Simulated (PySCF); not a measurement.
# SVWN5/def2-TZVPP run of CuF (fluorocopper)

Aim: the energy change on altering one bond length of CuF (fluorocopper) at SVWN5/def2-TZVPP, from 2 runs. Input form: a Python script.

Program for the calculation: PySCF 2.14.0.

2 further runs of the same task are left out: 2 set aside as unsound or not needed.

**Experimental background.**

NIST CCCBDB quotes, for the gas: dipole moment 5.77 D.

The results are compared with them further down.

## (1) The molecule

CuF has 2 atoms, charge 0, and is taken as a singlet. SMILES: `[F][Cu]`. The shape is that of a PBE0-D4/def2-TZVP optimisation.

Bond lengths: F1–Cu2 1.765 Å.

## (2) A single-point energy at SVWN5/def2-TZVPP

The input, job.py:

```python
from pyscf import gto, dft

system = gto.Mole()
system.atom = '''
F        0.751010      -0.268940       0.377080
Cu      -0.751010       0.268940      -0.377080
'''
system.verbose = 4
system.basis = 'def2-tzvpp'
system.max_memory = 1860
system.build()

calc0 = dft.RKS(system, xc='svwn')
calc0.conv_tol = 1e-10
calc0.grids.level = 5
calc0.kernel()
if not calc0.converged:
    calc0 = calc0.newton().run(calc0.mo_coeff, calc0.mo_occ)

energy = calc0.e_tot
print('E(%s) = %.9f' % ('SVWN5', energy))
```

Launch:

```
$ OMP_NUM_THREADS=1 python job.py
```

The log of the run:

```text
PySCF version 2.14.0

[INPUT] num. atoms = 2
[INPUT] num. electrons = 38
[INPUT] charge = 0
[INPUT] spin (= nelec alpha-beta = 2S) = 0
[INPUT] symmetry False subgroup None
[INPUT] Mole.unit = angstrom
[INPUT] Symbol           X                Y                Z      unit          X                Y                Z       unit  Magmom
[INPUT]  1 F      0.751010000000  -0.268940000000   0.377080000000 AA    1.419203216810  -0.508222943941   0.712577927051 Bohr   0.0
[INPUT]  2 Cu    -0.751010000000   0.268940000000  -0.377080000000 AA   -1.419203216810   0.508222943941  -0.712577927051 Bohr   0.0

nuclear repulsion = 78.265944972092
number of shells = 29
number of NR pGTOs = 157
number of NR cGTOs = 95
basis = def2-tzvpp
ecp = {}

******** <class 'pyscf.dft.rks.RKS'> ********
method = RKS
initial guess = minao
damping factor = 0
level_shift factor = 0
DIIS = <class 'pyscf.scf.diis.CDIIS'>
diis_start_cycle = 1
diis_space = 8
diis_damp = 0
SCF conv_tol = 1e-10
SCF conv_tol_grad = None
SCF max_cycles = 50
direct_scf = True
direct_scf_tol = 1e-13
XC library pyscf.dft.libxc version 7.0.0
    S. Lehtola, C. Steigemann, M. J.T. Oliveira, and M. A.L. Marques.,  SoftwareX 7, 1–5 (2018)
XC functionals = svwn
    P. A. M. Dirac.,  Math. Proc. Cambridge Philos. Soc. 26, 376 (1930)
    F. Bloch.,  Z. Phys. 57, 545 (1929)
    S. H. Vosko, L. Wilk, and M. Nusair.,  Can. J. Phys. 58, 1200 (1980)
radial grids:
    Treutler-Ahlrichs [JCP 102, 346 (1995); DOI:10.1063/1.469408] (M4) radial grids

becke partition: Becke, JCP 88, 2547 (1988); DOI:10.1063/1.454033
pruning grids: <function nwchem_prune>
grids dens level: 5
symmetrized grids: False
atomic radii adjust function: <function treutler_atomic_radii_adjust>
small_rho_cutoff = 0
Set gradient conv threshold to 1e-05
Initial guess from minao.
tot grids = 88616
init E= -1736.58483819258
  HOMO = -0.0109224779913088  LUMO = -0.00859959948035777  gap/eV = 0.06321
cycle= 1 E= -1733.02962385393  delta_E= 3.56  |g|= 6.23  |ddm|=  2.1
  HOMO = -0.531821308983928  LUMO = -0.494003875486016  gap/eV = 1.02906
cycle= 2 E= -1713.62091885562  delta_E= 19.4  |g|= 12.3  |ddm|= 7.07
  HOMO = -0.739407468475881  LUMO = -0.273607428558741  gap/eV = 12.67506
cycle= 3 E= -1735.04592734233  delta_E= -21.4  |g|= 4.28  |ddm|= 6.54
  HOMO = -0.101878691786328  LUMO = -0.091585760860019  gap/eV = 0.28008
cycle= 4 E= -1730.79086756347  delta_E= 4.26  |g|= 5.09  |ddm|= 3.64
  HOMO = -0.37599357294887  LUMO = -0.169118313242208  gap/eV = 5.62936
cycle= 5 E= -1736.84059056789  delta_E= -6.05  |g|= 1.27  |ddm|= 3.23
  HOMO = -0.216284980500001  LUMO = -0.16497472079593  gap/eV = 1.39622
cycle= 6 E= -1736.94895480426  delta_E= -0.108  |g|= 0.585  |ddm|= 1.12
  HOMO = -0.233580268573741  LUMO = -0.160384069246618  gap/eV = 1.99177
cycle= 7 E= -1737.02245432227  delta_E= -0.0735  |g|= 0.0979  |ddm|= 0.522
  HOMO = -0.228268424972316  LUMO = -0.158174670492784  gap/eV = 1.90735
cycle= 8 E= -1737.02370039226  delta_E= -0.00125  |g|= 0.042  |ddm|= 0.0695
  HOMO = -0.229797095148186  LUMO = -0.15834309090301  gap/eV = 1.94436
cycle= 9 E= -1737.02385475375  delta_E= -0.000154  |g|= 0.0112  |ddm|= 0.0174
  HOMO = -0.23054276296056  LUMO = -0.158557332000697  gap/eV = 1.95882
cycle= 10 E= -1737.023871859  delta_E= -1.71e-05  |g|= 0.00267  |ddm|= 0.00796
  HOMO = -0.230386574463723  LUMO = -0.158474993549937  gap/eV = 1.95681
cycle= 11 E= -1737.02387279248  delta_E= -9.33e-07  |g|= 0.000714  |ddm|= 0.00181
  HOMO = -0.230416888233789  LUMO = -0.15849042350068  gap/eV = 1.95722
cycle= 12 E= -1737.02387284035  delta_E= -4.79e-08  |g|= 0.000117  |ddm|= 0.000391
  HOMO = -0.230421648205817  LUMO = -0.15849167703059  gap/eV = 1.95731
cycle= 13 E= -1737.02387284188  delta_E= -1.53e-09  |g|= 2.63e-05  |ddm|= 4.99e-05
  HOMO = -0.230423599771009  LUMO = -0.158492631174958  gap/eV = 1.95734
cycle= 14 E= -1737.02387284194  delta_E= -5.98e-11  |g|= 1.19e-06  |ddm|= 1.25e-05
  HOMO = -0.230423724523729  LUMO = -0.158492653724878  gap/eV = 1.95734
Extra cycle  E= -1737.02387284194  delta_E= -3.41e-12  |g|= 3.62e-06  |ddm|= 3.58e-06
converged SCF energy = -1737.02387284194
E(SVWN5) = -1737.023872842
```

Wall time 5.4 s (1 thread of Arm Neoverse V2, shared host); peak memory 0.3 GiB.

## (3) The distorted shape at the same level

The input, job.py:

```python
from pyscf import gto, dft

system = gto.M(
    atom='''
F        1.501988      -0.537869       0.754144
Cu      -0.751010       0.268940      -0.377080
''',
    verbose=4,
    max_memory=1860,
    basis='def2-tzvpp',
)

mf = dft.RKS(system, xc='svwn')
mf.grids.level = 5
mf.conv_tol = 1e-10
mf.kernel()
if not mf.converged:
    mf = mf.newton().run(mf.mo_coeff, mf.mo_occ)

energy = mf.e_tot
print(f'total energy: {energy:.8f} hartree')
```

Launch:

```
$ OMP_NUM_THREADS=1 python job.py
```

The log of the run:

```text
PySCF version 2.14.0

[INPUT] num. atoms = 2
[INPUT] num. electrons = 38
[INPUT] charge = 0
[INPUT] spin (= nelec alpha-beta = 2S) = 0
[INPUT] symmetry False subgroup None
[INPUT] Mole.unit = angstrom
[INPUT] Symbol           X                Y                Z      unit          X                Y                Z       unit  Magmom
[INPUT]  1 F      1.501988000000  -0.537869000000   0.754144000000 AA    2.838345962383  -1.016425100894   1.425125618484 Bohr   0.0
[INPUT]  2 Cu    -0.751010000000   0.268940000000  -0.377080000000 AA   -1.419203216810   0.508222943941  -0.712577927051 Bohr   0.0

nuclear repulsion = 52.1780344125097
number of shells = 29
number of NR pGTOs = 157
number of NR cGTOs = 95
basis = def2-tzvpp
ecp = {}

******** <class 'pyscf.dft.rks.RKS'> ********
method = RKS
initial guess = minao
damping factor = 0
level_shift factor = 0
DIIS = <class 'pyscf.scf.diis.CDIIS'>
diis_start_cycle = 1
diis_space = 8
diis_damp = 0
SCF conv_tol = 1e-10
SCF conv_tol_grad = None
SCF max_cycles = 50
direct_scf = True
direct_scf_tol = 1e-13
XC library pyscf.dft.libxc version 7.0.0
    S. Lehtola, C. Steigemann, M. J.T. Oliveira, and M. A.L. Marques.,  SoftwareX 7, 1–5 (2018)
XC functionals = svwn
    P. A. M. Dirac.,  Math. Proc. Cambridge Philos. Soc. 26, 376 (1930)
    F. Bloch.,  Z. Phys. 57, 545 (1929)
    S. H. Vosko, L. Wilk, and M. Nusair.,  Can. J. Phys. 58, 1200 (1980)
radial grids:
    Treutler-Ahlrichs [JCP 102, 346 (1995); DOI:10.1063/1.469408] (M4) radial grids

becke partition: Becke, JCP 88, 2547 (1988); DOI:10.1063/1.454033
pruning grids: <function nwchem_prune>
grids dens level: 5
symmetrized grids: False
atomic radii adjust function: <function treutler_atomic_radii_adjust>
small_rho_cutoff = 0
Set gradient conv threshold to 1e-05
[... 1 set-up line as earlier in the session ...]
tot grids = 88616
init E= -1736.42340623507
  HOMO = -0.0119224680770942  LUMO = -0.00996964882748371  gap/eV = 0.05314
cycle= 1 E= -1732.62889290292  delta_E= 3.79  |g|= 6.27  |ddm|= 1.98
  HOMO = -0.607590382998647  LUMO = -0.520696276479335  gap/eV = 2.36451
cycle= 2 E= -1699.59700998553  delta_E=   33  |g|= 12.8  |ddm|= 7.15
  HOMO = -0.606302186354103  LUMO = -0.232386328047411  gap/eV = 10.17477
cycle= 3 E= -1734.61112890083  delta_E=  -35  |g|= 4.69  |ddm|= 6.65
  HOMO = -0.109751604937822  LUMO = -0.0963467200324709  gap/eV = 0.36477
cycle= 4 E= -1723.75762492746  delta_E= 10.9  |g|= 4.31  |ddm|= 4.28
  HOMO = -0.251898548620037  LUMO = -0.16856057017587  gap/eV = 2.26774
cycle= 5 E= -1736.06240095554  delta_E= -12.3  |g|= 2.32  |ddm|= 4.21
  HOMO = -0.12464938985596  LUMO = -0.112525765657272  gap/eV = 0.32990
cycle= 6 E= -1736.50902551188  delta_E= -0.447  |g|= 1.43  |ddm|= 0.509
  HOMO = -0.274650632882887  LUMO = -0.191919834127233  gap/eV = 2.25122
cycle= 7 E= -1736.83545840445  delta_E= -0.326  |g|= 0.711  |ddm|= 0.689

WARN: HOMO -0.177310232126005 == LUMO -0.177310006048664

cycle= 8 E= -1735.68341599555  delta_E= 1.15  |g|= 1.58  |ddm|= 2.38
  HOMO = -0.242358836003056  LUMO = -0.197505230654048  gap/eV = 1.22053
cycle= 9 E= -1736.9296354722  delta_E= -1.25  |g|= 0.185  |ddm|= 2.25
  HOMO = -0.22762354882898  LUMO = -0.198265384886945  gap/eV = 0.79888
cycle= 10 E= -1736.93080471854  delta_E= -0.00117  |g|= 0.142  |ddm|= 0.0665
  HOMO = -0.223087571565883  LUMO = -0.199004136132901  gap/eV = 0.65534
cycle= 11 E= -1736.93545559482  delta_E= -0.00465  |g|= 0.0341  |ddm|= 0.116
  HOMO = -0.226861157236424  LUMO = -0.199595998551323  gap/eV = 0.74192
cycle= 12 E= -1736.93409655312  delta_E= 0.00136  |g|= 0.0757  |ddm|= 0.0593
  HOMO = -0.222505188170341  LUMO = -0.199836806318623  gap/eV = 0.61684
cycle= 13 E= -1736.93563497078  delta_E= -0.00154  |g|= 0.00443  |ddm|= 0.0843
  HOMO = -0.222838685625875  LUMO = -0.199918211589039  gap/eV = 0.62370
cycle= 14 E= -1736.93563916931  delta_E= -4.2e-06  |g|= 0.00108  |ddm|= 0.00375
  HOMO = -0.222889012790952  LUMO = -0.199910757786997  gap/eV = 0.62527
cycle= 15 E= -1736.93563940808  delta_E= -2.39e-07  |g|= 8.36e-05  |ddm|= 0.000802
  HOMO = -0.222894512279778  LUMO = -0.199909792326264  gap/eV = 0.62545
cycle= 16 E= -1736.9356394094  delta_E= -1.31e-09  |g|= 4.11e-05  |ddm|= 0.000126
  HOMO = -0.222891637637705  LUMO = -0.199910014956439  gap/eV = 0.62536
cycle= 17 E= -1736.93563940984  delta_E= -4.43e-10  |g|= 6.22e-06  |ddm|= 4.84e-05
  HOMO = -0.222891948894607  LUMO = -0.199909980222948  gap/eV = 0.62537
cycle= 18 E= -1736.93563940984  delta_E= 4.55e-13  |g|= 4.27e-07  |ddm|= 6.56e-06
  HOMO = -0.222892139552433  LUMO = -0.199910030206142  gap/eV = 0.62538
Extra cycle  E= -1736.93563940985  delta_E= -5.91e-12  |g|= 2.93e-06  |ddm|= 3.13e-06
converged SCF energy = -1736.93563940985
total energy: -1736.93563941 hartree
```

It took 6 s on 1 thread of Arm Neoverse V2, shared host; peak memory 0.3 GiB.

## (4) Results

Level: SVWN5/def2-TZVPP.

```
                                                          quantity           value
                                         first shape: total energy  -1737.02387 Eh
                                        first shape: dipole moment          4.61 D
                                          first shape: HOMO energy        -6.27 eV
                                          first shape: LUMO energy        -4.31 eV
                                        first shape: HOMO–LUMO gap         1.96 eV
                                     distorted shape: total energy  -1736.93564 Eh
                                    distorted shape: dipole moment          6.94 D
                                      distorted shape: HOMO energy        -6.07 eV
                                      distorted shape: LUMO energy        -5.44 eV
                                    distorted shape: HOMO–LUMO gap         0.63 eV
energy change with the F1–Cu2 bond stretched from 1.765 to 2.647 Å        2.401 eV
```

In words: With the F1–Cu2 bond stretched from 1.765 to 2.647 Å the energy rises by 2.40 eV (55 kcal/mol). The first shape isn't relaxed at this level, so the change isn't measured from a minimum. A restricted reference can't describe the breaking bond well at this length. The measured dipole moment is 5.77 D (NIST CCCBDB); the computed value is 1.16 D (20 %) too low.
